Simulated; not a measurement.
**C₂H₄O₂Si: reading failed and doubtful runs**

2 inputs were typed for C₂H₄O₂Si. Each is run as it stands; the log then has to tell whether the result can be used.

Method: the settings change from run to run; program: unnamed code, Gaussian basis.

**1. The relaxed structure**

The structure was relaxed beforehand with PBE0-D4 in a triple-zeta def2 set.

SMILES `O=C1OC1[SiH3]`, 9 atoms, charge 0, spin multiplicity 1.

Atoms are counted from 1 here; the program's logs count them from 0.

Bond lengths: O1–C2 1.181 Å, C2–O3 1.320 Å, C2–C4 1.446 Å, O3–C4 1.535 Å, C4–Si5 1.882 Å, C4–H6 1.089 Å, Si5–H7 1.483 Å, Si5–H8 1.481 Å, Si5–H9 1.484 Å. Angles: O1–C2–O3 138.9°, O1–C2–C4 153.9°, O3–C2–C4 67.2°, C2–O3–C4 60.3°, C2–C4–O3 52.5°, C2–C4–Si5 123.3°, C2–C4–H6 116.1°, O3–C4–Si5 115.4°, O3–C4–H6 111.1°, Si5–C4–H6 118.8°, C4–Si5–H7 109.0°, C4–Si5–H8 108.5°, C4–Si5–H9 107.3°, H7–Si5–H8 110.8°, H7–Si5–H9 110.0°, H8–Si5–H9 111.1°.

**2. Input 1**

The input, in.yaml:

```yaml
crystal:
  periodic: [false, false, false]
  atoms:
    - {symbol: O, position_ang: [1.858915, -1.946106, -0.313123]}
    - {symbol: C, position_ang: [1.286346, -0.934926, -0.523192]}
    - {symbol: O, position_ang: [0.818067, -0.251604, -1.551314]}
    - {symbol: C, position_ang: [0.644879, 0.299965, -0.128920]}
    - {symbol: Si, position_ang: [-1.129977, 0.389161, 0.492092]}
    - {symbol: H, position_ang: [1.305211, 1.148536, 0.044988]}
    - {symbol: H, position_ang: [-1.830203, 1.497395, -0.202052]}
    - {symbol: H, position_ang: [-1.791435, -0.906404, 0.213940]}
    - {symbol: H, position_ang: [-1.073502, 0.657783, 1.950482]}
basis:
  gaussian: {orbitals: aug-pcseg-2}
total_charge: -1
magnetization: {spin_polarized: true, initial_magnetization: 1}
hamiltonian: {xc: {name: HF}}
correlation: {method: mp2, frozen_orbitals: {O: 9}}
```

Started as:

```bash
$ dft run in.yaml --threads 2 --pin off --events-out ev --progress --plain --max-ram 4352MiB
```

Output:

```text
Functional definition: HF
  name "HF"
  cite "Fock, Z. Phys. 61, 126 (1930) doi:10.1007/BF01340294"
  parent pbe
  exchange = exact_x
  correlation = 0
Error: "frozen_orbitals" has no count for C
```

Wall time 0.05 s (2 threads of Arm Neoverse V1, shared host).

What is wrong: The program refused the input. Frozen orbitals are typed for one element alone, and the program wants a count for each. It also asks for charge -1 and multiplicity 2, another species or state than the molecule above. Cure: leave frozen_orbitals out, or give every element a count that its core really has, and set charge and spin to those of the species named.

**3. Input 2**

The input, in.yaml:

```yaml
crystal:
  periodic: [false, false, false]
  atoms:
    - {symbol: O, position_ang: [1.858915, -1.946106, -0.313123]}
    - {symbol: C, position_ang: [1.286346, -0.934926, -0.523192]}
    - {symbol: O, position_ang: [0.818067, -0.251604, -1.551314]}
    - {symbol: C, position_ang: [0.644879, 0.299965, -0.128920]}
    - {symbol: Si, position_ang: [-1.129977, 0.389161, 0.492092]}
    - {symbol: H, position_ang: [1.305211, 1.148536, 0.044988]}
    - {symbol: H, position_ang: [-1.830203, 1.497395, -0.202052]}
    - {symbol: H, position_ang: [-1.791435, -0.906404, 0.213940]}
    - {symbol: H, position_ang: [-1.073502, 0.657783, 1.950482]}
basis:
  gaussian: {orbitals: cc-pVDZ}
magnetization: {spin_polarized: true, initial_magnetization: 6}
hamiltonian: {xc: {name: PBE0-DH}}
scf: {lower_state_search: off}
output: {forces: true}
```

Launched as before.

Output, cut to the lines that bear on the results:

```text
Functional definition: PBE0-DH
  name "PBE0-DH"
  cite "Brémond & Adamo, J. Chem. Phys. 135, 024106 (2011) doi:10.1063/1.3604569"
  cite "Perdew, Burke & Ernzerhof, Phys. Rev. Lett. 77, 3865 (1996) doi:10.1103/PhysRevLett.77.3865"
[...]
873 factors; integrals over basis functions are off by at most 1.1e-3 eV
[...]
mean field -14075.12270290 eV, -517.2512188709 hartree, gradient 7.5e-6 eV, S^2 12.038406; 0 other end points of the search recorded, 0 dependent functions left out
9 core orbitals not correlated: weight in the atoms' cores, before any rotation towards them, 1.000 or more for the frozen orbitals, at most 0.000 for the correlated occupied ones
reference -14075.12272010 eV, -517.2512195030 hartree; 17, 11 occupied and 68, 74 virtual orbitals, 873 factors
second order -23.29450388 eV of doubles, -0.00000000 eV of singles
[...]
Total energy: -14078.03453309 eV, -517.3582266565 hartree
Atom 0 at     1.858915    -1.946106    -0.313123 Å, force     3.619023    -6.438358     1.159811 eV/Å
Atom 1 at     1.286346    -0.934926    -0.523192 Å, force    -2.408602     3.435013     2.622698 eV/Å
Atom 2 at     0.818067    -0.251604    -1.551314 Å, force    -0.245814     0.010146   -10.375953 eV/Å
Atom 3 at     0.644879     0.299965    -0.128920 Å, force    -0.462923     2.068381     6.024653 eV/Å
Atom 4 at    -1.129977     0.389161     0.492092 Å, force    -1.674581    -2.525717    -3.470576 eV/Å
Atom 5 at     1.305211     1.148536     0.044988 Å, force     0.180807     1.073702     0.060651 eV/Å
Atom 6 at    -1.830203     1.497395    -0.202052 Å, force    -0.008222     1.831682    -0.375915 eV/Å
Atom 7 at    -1.791435    -0.906404     0.213940 Å, force     0.511645    -0.589126     0.173329 eV/Å
Atom 8 at    -1.073502     0.657783     1.950482 Å, force     0.488668     1.134279     4.181302 eV/Å
Dipole moment:     0.161799     0.356057     0.106573 e Å
Checks for a lower state left out: starts, cluster_reference, orbital_swaps, neighbouring_geometries, increment
```

Run time: 17 s. Hardware: 2 threads of Arm Neoverse V1, shared host; peak memory 0.29 GiB.

Diagnosis: The run converged, but a converged run isn't a right one. The spin is set far too high for this molecule. It asks for 6 unpaired electrons; the ground state has 0. Its energy belongs to an excited spin state, not the ground state. To mend it, set initial_magnetization back to that of the ground state.

**4. Summary**

```tsv
input	level	ended	cause	time
1	MP2/aug-pcseg-2	refused	frozen orbitals are typed for one element alone, and the program wants a count for each	0.05 s
2	PBE0-DH/cc-pVDZ	converged	the spin is set far too high for this molecule	17 s
```

**Reading.** 1 refused, 1 converged. A refusal costs next to no computing time. The dangerous case is the input that converges on a wrong geometry, charge, spin, basis or grid: often only a look at the input shows it.
